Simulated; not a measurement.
**ZnO: response to strain**

Aim: deform ZnO (equal xx and yy strain of +3 %) and compute stress, forces and field gradients with LAPW, PAW and all-electron datasets made for the crystal.

Computed with an electronic-structure code (DFT PBE, scalar-relativistic, unless a step's input says otherwise).

### Step 1. The system as given

It takes space group P6_3mc (No. 186, hexagonal). Conventional cell: a = 3.249 Å, b = 3.249 Å, c = 5.204 Å, α = 90.00°, β = 90.00°, γ = 120.00°. Zn (site symmetry 3m) is surrounded by 4 O at 1.97 to 1.99 Å. Around O (site symmetry 3m) lie 4 Zn at 1.97 to 1.99 Å.

Coordinates:

```
Zn O
1.0
     3.24940    0.00000    0.00000
    -1.62470    2.81406    0.00000
     0.00000    0.00000    5.20380
Zn O
2 2
Direct
  0.33333 0.66667 0.00000
  0.66667 0.33333 0.50000
  0.33333 0.66667 0.38210
  0.66667 0.33333 0.88210
```

Atoms are numbered in the order of the input: Zn1, Zn2, O3, O4.

### Step 2. After the deformation

Space group P6_3mc before, P6_3mc after.

### Step 3. Full-potential LAPW

Input file input.yaml:

```yaml
crystal:
  lattice:
    - [3.3468806856, 0.0, 0.0]
    - [-1.6734403428, 2.8984836972, 0.0]
    - [0.0, 0.0, 5.2038]
  atoms:
    - { symbol: Zn, position: [0.3333333333, 0.6666666667, 0.0] }
    - { symbol: Zn, position: [0.6666666667, 0.3333333333, 0.5] }
    - { symbol: O, position: [0.3333333333, 0.6666666667, 0.3821] }
    - { symbol: O, position: [0.6666666667, 0.3333333333, 0.8821] }
kpoints:
  mp_grid: { grid: [11, 11, 6] }
  band_path:
    path:
      - [0.0, 0.0, 0.0]
      - [0.5, 0.0, 0.0]
      - [0.3333333333, 0.3333333333, 0.0]
      - [0.0, 0.0, 0.0]
      - [0.0, 0.0, 0.5]
      - [0.5, 0.0, 0.5]
      - [0.3333333333, 0.3333333333, 0.5]
      - [0.0, 0.0, 0.5]
      - [0.5, 0.0, 0.5]
    npoints: 5
scf:
  occupations: { method: fermi_dirac, width: 0.02 }
hamiltonian:
  xc: pbe
  pseudopotentials: { kind: all_electron, lapw: { basis_error: 0.0005 } }
output:
  forces: true
  stress: true
  eigenvalues: true
```

Command:

```console
dft run input.yaml --threads 1 --pin off --max-ram 4096MiB --backend cpu --events-out ev --progress --plain --runs-dir out
```

The log of the run, shortened:

```text
LAPW: plane waves up to 10.930 Å⁻¹, error target 5.0e-4 eV per atom; small_component_spin mean_spin; O in spheres of 0.895 Å, 8 of its electrons in bands, Dirac shells []; Zn in spheres of 1.093 Å, 20 of its electrons in bands, Dirac shells []
[...]
Pseudopotentials: kind: all_electron
Pseudopotential: Zn, LAPW, valence charge 20, Koelling and Harmon's equation, gaussian nucleus
Pseudopotential: O, LAPW, valence charge 8, Koelling and Harmon's equation, gaussian nucleus
Functional definition: PBE
[...]
Crystal: 4 atoms, lattice volume = 50.481 Å³
Basis set: ecut = 455.12666202660625 eV, 1105 PW (Γ), exchange–correlation at level 2
Bands: 34, of which v1, the nominal top of the filled ones, is band 28 counted from 1 (27 counted from 0)
Symmetry: 12 space group operations
Space group: P63mc (ITA 186), of the structure as read, at distance tolerance 3.7e-5 Å
k-points: 64 of 726 (time reversal used)
[...]
SCF iter   1: F=—  HF=-101846.764579 eV  |F-HF|=—  |Δ(HF+E_count)|=         —  Δρ=1.09e-1  dr2=7.52e0  ethr=1.34e-2  ⟨swp⟩=2.0  Hψ=13670  notcnv=0
[...]
the basis was enlarged: its passes take 594.8 KiB over the memory plan, 1 of 1 planned eigensolver slots
[...]
SCF iter   9: F=-101843.539695 eV  HF=-101843.539695 eV  |F-HF|=4.31e-8  |Δ(HF+E_count)|=   2.99e-8  Δρ=1.28e-5  dr2=9.56e-8  ethr=4.91e-9  ⟨swp⟩=3.0  Hψ=6561  notcnv=0
[...]
NSCF: frozen V_eff on 41 k-points
SCF converged after 9 iterations
Free energy (F): -101843.539695 eV
[...]
E sigma→0 (E₀):  -101843.539695 eV
Fermi energy:    8.472421 eV
[...]
--- Forces (eV/Å), atoms counted from 1 ---
  atom   1  Zn    -0.00000000    -0.00000000    -0.16901501
  atom   2  Zn    -0.00000000     0.00000000    -0.16901501
  atom   3  O      0.00000000    -0.00000000     0.16898814
  atom   4  O      0.00000000     0.00000000     0.16898814
[...]
--- Stress (GPa, compression-positive) ---
       -4.867099      -0.000000      -0.000000
        0.000000      -4.867099      -0.000000
       -0.000000      -0.000000       1.052590
  P = ⅓ Tr σ = -2.8939 GPa (-28.939 kbar)
--- Band table (eV; the first three rows and the last of 64) ---
[...]
```

It took 2.2 min on 1 thread of Arm Neoverse V1, shared host; peak memory 0.56 GiB.

This run gives: pressure -2.89 GPa; gap 0.76 eV, direct at Γ; largest force 0.169 eV/Å.

### Step 4. PAW with frozen cores

Input file input.yaml:

```yaml
crystal:
  lattice:
    - [3.3468806856, 0.0, 0.0]
    - [-1.6734403428, 2.8984836972, 0.0]
    - [0.0, 0.0, 5.2038]
  atoms:
    - { symbol: Zn, position: [0.3333333333, 0.6666666667, 0.0] }
    - { symbol: Zn, position: [0.6666666667, 0.3333333333, 0.5] }
    - { symbol: O, position: [0.3333333333, 0.6666666667, 0.3821] }
    - { symbol: O, position: [0.6666666667, 0.3333333333, 0.8821] }
kpoints:
  mp_grid: { grid: [11, 11, 6] }
scf:
  occupations: { method: fermi_dirac, width: 0.02 }
hamiltonian:
  xc: pbe
  pseudopotentials: { kind: paw }
output:
  forces: true
  stress: true
  eigenvalues: true
  efg: { contact_densities: true }
```

Command:

```console
dft run input.yaml --threads 1 --pin off --max-ram 4096MiB --backend cpu --events-out ev --progress --plain --runs-dir out
```

The log of the run:

```text
Engine: dft
Pseudopotentials: kind: paw
Pseudopotential: Zn, paw, valence charge 12, recommended cutoff 420 eV (normal)
Pseudopotential: O, paw, valence charge 6, recommended cutoff 420 eV (normal)
[... 1 set-up line as earlier in the session ...]
  parameter kappa = 0.804
  parameter beta = 0.06672455060314922
  exchange = pbe_x(kappa = kappa, mu = beta*pi^2/3)
  correlation = pbe_c(beta = beta)
Crystal: 4 atoms, lattice volume = 50.481 Å³
Basis set: ecut = 420 eV, 977 PW (Γ), exchange–correlation on 48×48×72 points (8 copies of the dense FFT grid, shifted against one another)
Bands: 22, of which v1, the nominal top of the filled ones, is band 18 counted from 1 (17 counted from 0)
[... 2 set-up lines as earlier in the session ...]
k-points: 64 of 726 (time reversal used)
Non-local potential: Zn, projectors of the file, l = 0: 2, l = 1: 2, l = 2: 3, l = 3: 1
Non-local potential: O, projectors of the file, l = 0: 2, l = 1: 2, l = 2: 1
PAW form: soft (Blöchl's): semilocal exchange-correlation on the pseudo side does not see the compensation charge
PAW one-centre angular grid: Zn, 590 points (default); XC on 64 Gauss nodes
PAW one-centre angular grid: O, 110 points (default); XC on 64 Gauss nodes
Initial density: superposition of atomic densities (neutral atoms: chi_scale 0, normalization atom), corrected by the library's trained network
Initial wavefunctions: pseudopotential atomic-orbital guess
Functional: x = pbe(κ = 0.804, μ = 0.2195149727645171), c = pbe(β = 0.06672455060314922)
SCF iter   1: F=—  HF=-7773.659958 eV  |F-HF|=—  |Δ(HF+E_count)|=         —  Δρ=7.37e-4  dr2=1.33e-4  ethr=1.77e-3  ⟨swp⟩=6.0  Hψ=6122  notcnv=0
preconditioner: auto → Resta (q_TF=auto, 2.579 Å⁻¹)  ε∞=7.5  [insulator: Δε(μ)=0.746 eV  Ē_g=12.280 eV  σ=0.020 eV  W_gap=1.00  n_scr=22 (ndim 8)  ℏωp=31.4 eV  f_vac=0.050  D(μ)=0.00/eV (n_scr^D=0)  ε∞_Penn≈7.5]
SCF iter   2: F=—  HF=-7773.661331 eV  |F-HF|=—  |Δ(HF+E_count)|=   1.37e-3  Δρ=4.01e-4  dr2=2.70e-5  ethr=3.70e-7  ⟨swp⟩=2.8  Hψ=3472  notcnv=0
SCF iter   3: F=—  HF=-7773.661427 eV  |F-HF|=—  |Δ(HF+E_count)|=   9.68e-5  Δρ=2.31e-4  dr2=1.24e-5  ethr=7.49e-8  ⟨swp⟩=2.0  Hψ=2432  notcnv=0
SCF iter   4: F=—  HF=-7773.661461 eV  |F-HF|=—  |Δ(HF+E_count)|=   3.36e-5  Δρ=5.79e-5  dr2=9.91e-7  ethr=3.44e-8  ⟨swp⟩=2.0  Hψ=2348  notcnv=0
SCF iter   5: F=—  HF=-7773.661464 eV  |F-HF|=—  |Δ(HF+E_count)|=   2.62e-6  Δρ=1.89e-5  dr2=1.02e-7  ethr=2.75e-9  ⟨swp⟩=2.0  Hψ=2461  notcnv=0
SCF iter   6: F=-7773.661464 eV  HF=-7773.661464 eV  |F-HF|=5.15e-8  |Δ(HF+E_count)|=   3.28e-7  Δρ=1.27e-5  dr2=6.36e-8  ethr=2.78e-10  ⟨swp⟩=5.1  Hψ=6288  notcnv=0
SCF 1 converged in 6 iterations: F = -7773.661464 eV  dr2 = 6.36e-8
SCF converged after 6 iterations
Free energy (F): -7773.661464 eV
Harris-Foulkes:  -7773.661464 eV  (|F-HF|=5.15e-8)
Internal energy: -7773.661464 eV  (E = F + TS)
E sigma→0 (E₀):  -7773.661464 eV
Fermi energy:    6.727980 eV
--- Per-component energies (eV) ---
  E_band       = 41.364887
  E_kinetic    = 608.828840
  E_local      = -4094.198505  (includes V_loc(G=0)·N_el)
  E_nonlocal   = 1335.260007
  E_hartree    = 1680.108058
  E_xc         = -418.807496
  E_vxc        = -288.288132  (∫ρ·V_xc dr)
  E_paw        = -3980.878709  (= ΣΔE_a)
  E_vpaw       = -880.452737  (= ΣTr[D̂ρ^β])
  E_aug_tail   = 0.004082  (compensation charges beyond the density's cutoff)
  E_ewald      = -2903.977741
  E_smearing   = -0.000000  (= −TS)
  E_closure    = -0.000000  (closes the sum)
  Σ components = -7773.661464   (vs F -7773.661464, Δ=0.00e0)
--- Forces (eV/Å), atoms counted from 1 ---
  atom   1  Zn    -0.00000000     0.00000000    -0.16968217
  atom   2  Zn     0.00000000    -0.00000000    -0.16968217
  atom   3  O      0.00000000    -0.00000000     0.16968835
  atom   4  O      0.00000000     0.00000000     0.16968835
  max |Σ_I F_I| component: 1.24e-5 eV/Å
--- Stress (GPa, compression-positive) ---
       -4.796690       0.000000       0.000000
        0.000000      -4.796690      -0.000000
        0.000000      -0.000000       1.144136
  P = ⅓ Tr σ = -2.8164 GPa (-28.164 kbar)
--- PAW observables at the nuclei: V_zz in 10²¹ V/m², potentials from the cell's mean, atoms counted from 1 ---
  atom   1  Zn V_zz =    -0.520834   η = 0.0000   by run symmetry: allowed
            electrostatic potential = -3944.017261 V   contact ρ = 166590.608536 e/Å³
  atom   2  Zn V_zz =    -0.520834   η = 0.0000   by run symmetry: allowed
            electrostatic potential = -3944.017261 V   contact ρ = 166590.608536 e/Å³
  atom   3  O  V_zz =    -0.601506   η = 0.0000   by run symmetry: allowed
            electrostatic potential = -623.007330 V   contact ρ = 2157.371140 e/Å³
  atom   4  O  V_zz =    -0.601506   η = 0.0000   by run symmetry: allowed
            electrostatic potential = -623.007330 V   contact ρ = 2157.371140 e/Å³
--- Band table (eV; the first three rows and the last of 64) ---
  k-point 0: bands = ["-11.2526", "-10.5655", "0.9349", "0.9349", "0.9920", "1.1153", "1.1153", "1.2738", "1.9199", "1.9199", "2.1230", "2.1230", "2.3631", "5.5534", "5.5534", "6.3279", "6.3412", "6.3412", "7.0894", "11.2796", "14.6837", "18.6858"]
  k-point 1: bands = ["-11.2085", "-10.6134", "0.9397", "0.9397", "0.9451", "1.0785", "1.0952", "1.0952", "1.9397", "1.9397", "2.1163", "2.1163", "2.7355", "5.6080", "5.6080", "5.7643", "6.2902", "6.2902", "7.7533", "11.0964", "14.8529", "18.6864"]
  k-point 2: bands = ["-11.0865", "-10.7429", "0.8437", "0.8505", "0.9580", "0.9580", "1.0468", "1.0468", "1.9893", "1.9893", "2.0921", "2.0921", "3.4556", "5.0049", "5.7549", "5.7549", "6.1496", "6.1496", "8.7469", "10.5567", "15.4169", "17.9443"]
  k-point 63: bands = ["-10.5040", "-10.5040", "0.8814", "0.8814", "1.2049", "1.2049", "1.5575", "1.5575", "1.9666", "1.9666", "2.3654", "2.3654", "2.8220", "2.8220", "3.9400", "3.9400", "5.3394", "5.3394", "13.7015", "13.7015", "14.4818", "14.4818"]
```

Wall time 8.2 s (1 thread of Arm Neoverse V1, shared host); peak memory 0.39 GiB.

Result: pressure -2.82 GPa; gap on the k mesh 0.75 eV; largest force 0.170 eV/Å; Vzz Zn1 -0.52 (η = 0.00), O3 -0.60 (η = 0.00) (10²¹ V/m²).

### Step 5. Datasets made for this crystal

input.yaml, as its differences from that of step 4:

```diff
@@ -16,3 +16,3 @@
   xc: pbe
-  pseudopotentials: { kind: paw }
+  pseudopotentials: { kind: all_electron, datasets: crystal }
 output:
```

Command:

```console
dft run input.yaml --threads 1 --pin off --max-ram 4096MiB --backend cpu --events-out ev --progress --plain --runs-dir out
```

The log of the run:

```text
hamiltonian.pseudopotentials.datasets: crystal makes datasets for this crystal and solves the spheres of its atoms anew in each pass: cutoff 460.0 eV, the density's 1840.0 eV; for an error of 0.50 meV an atom under PBE, 2.0 meV for the cell; an energy difference from a run of another recipe may be off by several times the error for the cell, under r2SCAN by more, where some 0.1 meV an atom stays at smaller errors; O in spheres of 0.910 Å, 6 of its electrons in bands; Zn in spheres of 1.069 Å, 12 of its electrons in bands, 8 on its site; only band paths and densities of states list, in semicore columns, the levels of the semicore shells that are solved separately: 3s of Zn, 3p of Zn
[... 2 set-up lines as earlier in the session ...]
Pseudopotential: Zn, paw, valence charge 20, recommended cutoff 460 eV (normal), Koelling and Harmon's equation, gaussian nucleus
Pseudopotential: O, paw, valence charge 6, recommended cutoff 460 eV (normal), Koelling and Harmon's equation, gaussian nucleus
[... 5 set-up lines as earlier in the session ...]
Crystal: 4 atoms, lattice volume = 50.481 Å³
Basis set: ecut = 460 eV, 1105 PW (Γ), exchange–correlation on 48×48×80 points (8 copies of the dense FFT grid, shifted against one another)
Bands: 22, of which v1, the nominal top of the filled ones, is band 18 counted from 1 (17 counted from 0)
[... 2 set-up lines as earlier in the session ...]
k-points: 64 of 726 (time reversal used)
Non-local potential: Zn, projectors of the file, l = 0: 1, l = 1: 1, l = 2: 2
Non-local potential: O, projectors of the file, l = 0: 1, l = 1: 2
[... 1 set-up line as earlier in the session ...]
PAW one-centre angular grid: Zn, 590 points (default); XC on its mesh's 1841 points in the sphere
PAW one-centre angular grid: O, 110 points (default); XC on its mesh's 1913 points in the sphere
Initial density: superposition of atomic densities (neutral atoms: chi_scale 0, normalization atom)
[... 2 set-up lines as earlier in the session ...]
iter 1 solved again at ethr=3.33e-2 eV; its pass at ethr=1.00e-1 eV (dr2=1.20e1 eV) is discarded
SCF iter   1: F=—  HF=-101846.670258 eV  |F-HF|=—  |Δ(HF+E_count)|=         —  Δρ=1.50e-1  dr2=1.21e1  ethr=3.33e-2  ⟨swp⟩=2.0  Hψ=7100  notcnv=0
preconditioner: auto → Resta (q_TF=auto, 2.579 Å⁻¹)  ε∞=7.6  [insulator: Δε(μ)=1.667 eV  Ē_g=12.196 eV  σ=0.020 eV  W_gap=1.00  n_scr=22 (ndim 8)  ℏωp=31.4 eV  f_vac=0.000  D(μ)=0.00/eV (n_scr^D=0)  ε∞_Penn≈7.6]
iter 2 solved again at ethr=1.52e-3 eV; its pass at ethr=3.33e-2 eV (dr2=5.45e-1 eV) is discarded
SCF iter   2: F=—  HF=-101843.681298 eV  |F-HF|=—  |Δ(HF+E_count)|=    2.99e0  Δρ=4.53e-2  dr2=5.42e-1  ethr=1.52e-3  ⟨swp⟩=2.4  Hψ=6187  notcnv=0  defer=5
SCF iter   3: F=—  HF=-101843.565541 eV  |F-HF|=—  |Δ(HF+E_count)|=   1.16e-1  Δρ=2.52e-2  dr2=2.33e-1  ethr=1.51e-3  ⟨swp⟩=2.0  Hψ=2819  notcnv=0  defer=2
SCF iter   4: F=—  HF=-101843.587673 eV  |F-HF|=—  |Δ(HF+E_count)|=   2.21e-2  Δρ=1.79e-2  dr2=8.38e-2  ethr=6.49e-4  ⟨swp⟩=3.1  Hψ=4336  notcnv=0  defer=1
SCF iter   5: F=—  HF=-101843.536311 eV  |F-HF|=—  |Δ(HF+E_count)|=   5.14e-2  Δρ=5.28e-3  dr2=9.16e-3  ethr=2.33e-4  ⟨swp⟩=3.0  Hψ=3522  notcnv=0
SCF iter   6: F=—  HF=-101843.539626 eV  |F-HF|=—  |Δ(HF+E_count)|=   3.31e-3  Δρ=8.41e-4  dr2=5.68e-4  ethr=2.55e-5  ⟨swp⟩=2.8  Hψ=2968  notcnv=0
SCF iter   7: F=—  HF=-101843.540025 eV  |F-HF|=—  |Δ(HF+E_count)|=   3.99e-4  Δρ=4.23e-4  dr2=1.10e-4  ethr=1.58e-6  ⟨swp⟩=3.0  Hψ=3734  notcnv=0
SCF iter   8: F=—  HF=-101843.540174 eV  |F-HF|=—  |Δ(HF+E_count)|=   1.49e-4  Δρ=6.66e-5  dr2=3.18e-6  ethr=3.05e-7  ⟨swp⟩=3.0  Hψ=3493  notcnv=0
SCF iter   9: F=—  HF=-101843.540195 eV  |F-HF|=—  |Δ(HF+E_count)|=   2.08e-5  Δρ=2.68e-5  dr2=4.04e-7  ethr=8.84e-9  ⟨swp⟩=3.0  Hψ=3236  notcnv=0
SCF iter  10: F=—  HF=-101843.540195 eV  |F-HF|=—  |Δ(HF+E_count)|=   3.18e-7  Δρ=5.60e-6  dr2=1.50e-8  ethr=1.12e-9  ⟨swp⟩=3.0  Hψ=3468  notcnv=0
SCF iter  11: F=—  HF=-101843.540202 eV  |F-HF|=—  |Δ(HF+E_count)|=   6.67e-6  Δρ=1.35e-5  dr2=8.46e-9  ethr=4.15e-11  ⟨swp⟩=3.0  Hψ=3717  notcnv=0
SCF iter  12: F=-101843.540202 eV  HF=-101843.540202 eV  |F-HF|=5.11e-8  |Δ(HF+E_count)|=   9.88e-8  Δρ=6.92e-6  dr2=1.54e-8  ethr=2.35e-11  ⟨swp⟩=3.0  Hψ=3712  notcnv=0
SCF 1 converged in 12 iterations: F = -101843.540202 eV  dr2 = 1.54e-8
  Residual-converged pass: ⟨swp⟩=2.0  Hψ=1962  notcnv=0  max |occ|·‖R‖ = 6.2e-6 eV (tolerance 6.7e-6 eV)  dr2=1.55e-8  dr2_onsite=5.14e-8  max |Δocc| = 1.3e-16
SCF converged after 12 iterations
Free energy (F): -101843.540202 eV
Harris-Foulkes:  -101843.540202 eV  (|F-HF|=5.11e-8)
Internal energy: -101843.540202 eV  (E = F + TS)
E sigma→0 (E₀):  -101843.540202 eV
Past the cutoff: the bands carry plane waves up to 1.75 times it, of which those up to 1.5 times it add -0.000146 eV an atom, each by itself; the spheres take 0.000187 eV an atom off the energy for waves past 1.75 times it
By the cutoff:   a pressure is off by up to 0.007 GPa (1.2 times the spheres' own share and the shells' term, over an atom's volume, and 0.004 GPa: a bound that held against runs at twice the plane waves)
Past the cutoffs: a stress includes 0.0021 GPa for waves and charges beyond them, in addition to the slope of what the spheres take
In the spheres:  the bands' charges fall short by 8.4e-7 e at most (sound up to 1e-3), those of shells solved beside the bands by 7.1e-8 e (sound up to 5e-4)
Fermi energy:    8.472605 eV
--- Per-component energies (eV) ---
  The terms above E_closure are by the made datasets' own strengths, without shells solved beside the bands.
--- Forces (eV/Å), atoms counted from 1 ---
  atom   1  Zn     0.00000000     0.00000000    -0.16903398
  atom   2  Zn     0.00000000    -0.00000000    -0.16903398
  atom   3  O     -0.00000000    -0.00000000     0.16903908
  atom   4  O     -0.00000000     0.00000000     0.16903908
  max |Σ_I F_I| component: 1.02e-5 eV/Å
--- Stress (GPa, compression-positive) ---
       -4.865931      -0.000000       0.000000
        0.000000      -4.865931      -0.000000
        0.000000      -0.000000       1.053778
  P = ⅓ Tr σ = -2.8927 GPa (-28.927 kbar)
  It holds what live shells' own plane waves past their cutoff add
--- PAW observables at the nuclei: V_zz in 10²¹ V/m², potentials from the cell's mean, atoms counted from 1 ---
  atom   1  Zn V_zz =    -0.521963   η = 0.0000   by run symmetry: allowed
            electrostatic potential = -3943.766720 V   contact ρ = 166661.893199 e/Å³
  atom   2  Zn V_zz =    -0.521963   η = 0.0000   by run symmetry: allowed
            electrostatic potential = -3943.766720 V   contact ρ = 166661.893199 e/Å³
  atom   3  O  V_zz =    -0.598281   η = 0.0000   by run symmetry: allowed
            electrostatic potential = -623.066051 V   contact ρ = 2157.883766 e/Å³
  atom   4  O  V_zz =    -0.598281   η = 0.0000   by run symmetry: allowed
            electrostatic potential = -623.066051 V   contact ρ = 2157.883766 e/Å³
--- Band table (eV; the first three rows and the last of 64) ---
  k-point 0: bands = ["-9.5026", "-8.8170", "2.6662", "2.6662", "2.7233", "2.8459", "2.8459", "3.0212", "3.6437", "3.6437", "3.8466", "3.8466", "4.0903", "7.2924", "7.2924", "8.0672", "8.0792", "8.0792", "8.8403", "13.0279"]
  k-point 1: bands = ["-9.4585", "-8.8647", "2.6710", "2.6710", "2.6768", "2.8214", "2.8259", "2.8259", "3.6634", "3.6634", "3.8399", "3.8399", "4.4668", "7.3469", "7.3469", "7.5042", "8.0285", "8.0285", "9.5023", "12.8452"]
  k-point 2: bands = ["-9.3366", "-8.9937", "2.5771", "2.5896", "2.6894", "2.6894", "2.7780", "2.7780", "3.7130", "3.7130", "3.8157", "3.8157", "5.1901", "6.7431", "7.4946", "7.4946", "7.8884", "7.8884", "10.4964", "12.3064"]
  k-point 63: bands = ["-8.7551", "-8.7551", "2.6181", "2.6181", "2.9377", "2.9377", "3.2890", "3.2890", "3.6912", "3.6912", "4.0903", "4.0903", "4.5561", "4.5561", "5.6799", "5.6799", "7.0807", "7.0807", "15.4477", "15.4477"]
```

Run time: 45 s. Hardware: 1 thread of Arm Neoverse V1, shared host; peak memory 0.89 GiB.

Read from it: pressure -2.89 GPa; gap on the k mesh 0.76 eV; largest force 0.169 eV/Å; Vzz Zn1 -0.52 (η = 0.00), O3 -0.60 (η = 0.00) (10²¹ V/m²).

### Step 6. Stress and forces compared

Stress (GPa, compression positive):

| method | xx | yy | zz | yz | xz | xy |
| --- | --- | --- | --- | --- | --- | --- |
| LAPW | -4.87 | -4.87 | 1.05 | 0.00 | 0.00 | 0.00 |
| PAW | -4.80 | -4.80 | 1.14 | 0.00 | 0.00 | 0.00 |
| crystal datasets | -4.87 | -4.87 | 1.05 | 0.00 | 0.00 | 0.00 |

Forces (eV/Å):

| atom | LAPW x | LAPW y | LAPW z | PAW x | PAW y | PAW z | crystal datasets x | crystal datasets y | crystal datasets z |
| --- | --- | --- | --- | --- | --- | --- | --- | --- | --- |
| Zn1 | 0.000 | 0.000 | -0.169 | 0.000 | 0.000 | -0.170 | 0.000 | 0.000 | -0.169 |
| Zn2 | 0.000 | 0.000 | -0.169 | 0.000 | 0.000 | -0.170 | 0.000 | 0.000 | -0.169 |
| O3 | 0.000 | 0.000 | 0.169 | 0.000 | 0.000 | 0.170 | 0.000 | 0.000 | 0.169 |
| O4 | 0.000 | 0.000 | 0.169 | 0.000 | 0.000 | 0.170 | 0.000 | 0.000 | 0.169 |

| method | pressure (GPa) | gap on the k mesh (eV) | largest force (eV/Å) | Vzz Zn1 (10²¹ V/m²) | Vzz O3 (10²¹ V/m²) | SCF cycles, all passes |
| --- | --- | --- | --- | --- | --- | --- |
| LAPW | -2.89 | 0.76 | 0.169 | – | – | 9 |
| PAW | -2.82 | 0.75 | 0.170 | -0.52 | -0.60 | 6 |
| crystal datasets | -2.89 | 0.76 | 0.169 | -0.52 | -0.60 | 12 |

### Step 7. Results

| quantity | value |
| --- | --- |
| pressure | LAPW -2.89, PAW -2.82, crystal datasets -2.89 GPa |
| largest shear or deviatoric stress (LAPW) | 3.95 GPa |

In words: The largest part of the stress beyond the pressure is 3.95 GPa in size, in the zz component; the atoms are carried along and not relaxed. No run of the undeformed cell stands beside it, so the pressure holds what the given cell had before the change. PAW: stress within 0.09 GPa of LAPW, forces within 1 meV/Å. Crystal datasets: stress within 0.01 GPa of LAPW, forces within 1 meV/Å.
